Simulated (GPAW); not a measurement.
AgRh:

```
Ag Rh
1.0
     2.77759    0.00000    0.00000
    -1.38879    2.40546    0.00000
     0.00000    0.00000    4.80860
Ag Rh
1 1
Direct
  0.00000 0.00000 0.50000
  0.66667 0.33333 0.00000
```

The cell comes from a database or a generator and needn't be the stable form of this composition.

* Program: GPAW 26.7.0
* Task: relaxation of cell and atoms
* Functional: PBEsol
* Dispersion: D3(BJ)+ATM
* Potentials or basis: PAW data sets generated in the run's folder for this functional
* Cutoff: 600 eV
* Basis: pw
* k mesh: 8 × 8 × 4
* Occupations: fermi-dirac, width 0.05 eV
* Spin: no spin polarisation

At the start: pressure -13.9 GPa; volume 16.06 Å³/atom.

Question: How do energy, volume and symmetry change on relaxing?

Answer: Over 6 steps the energy falls by 64.8 meV/atom and the volume is 14.73 Å³/atom (-8.3 %); space group P-6m2 (No. 187, to 0.05 Å).

The path:
| step | energy change (eV) | largest force (eV/Å) | pressure (GPa) | volume (Å³) |
| --- | --- | --- | --- | --- |
| 1 | 0.0000 | 0.0000 | -13.89 | 32.13 |
| 2 | -0.0708 | 0.0000 | -9.80 | 31.18 |
| 3 | -0.1260 | 0.0000 | 2.01 | 29.21 |
| 4 | -0.1280 | 0.0000 | -0.09 | 29.50 |
| 5 | -0.1285 | 0.0000 | -0.15 | 29.50 |
| 6 | -0.1295 | 0.0000 | 0.00 | 29.46 |

Final structure:
```xyz
2
Lattice="2.7134 0.0000 0.0000 -1.3567 2.3498 0.0000 0.0000 0.0000 4.6206" Properties=species:S:1:pos:R:3 pbc="T T T"
Ag    0.0000    0.0000    2.3103
Rh    1.3567    0.7833    0.0000
```

Caveat: the real-space grid changes only in steps as the cell moves; pairwise dispersion overbinds metals, which lowers pressure and volume.

Cost: the GPAW run behind this (2 atoms in its input) took 72 s on one thread of Intel Xeon Platinum 8488C (Sapphire Rapids). The host was shared with other jobs.
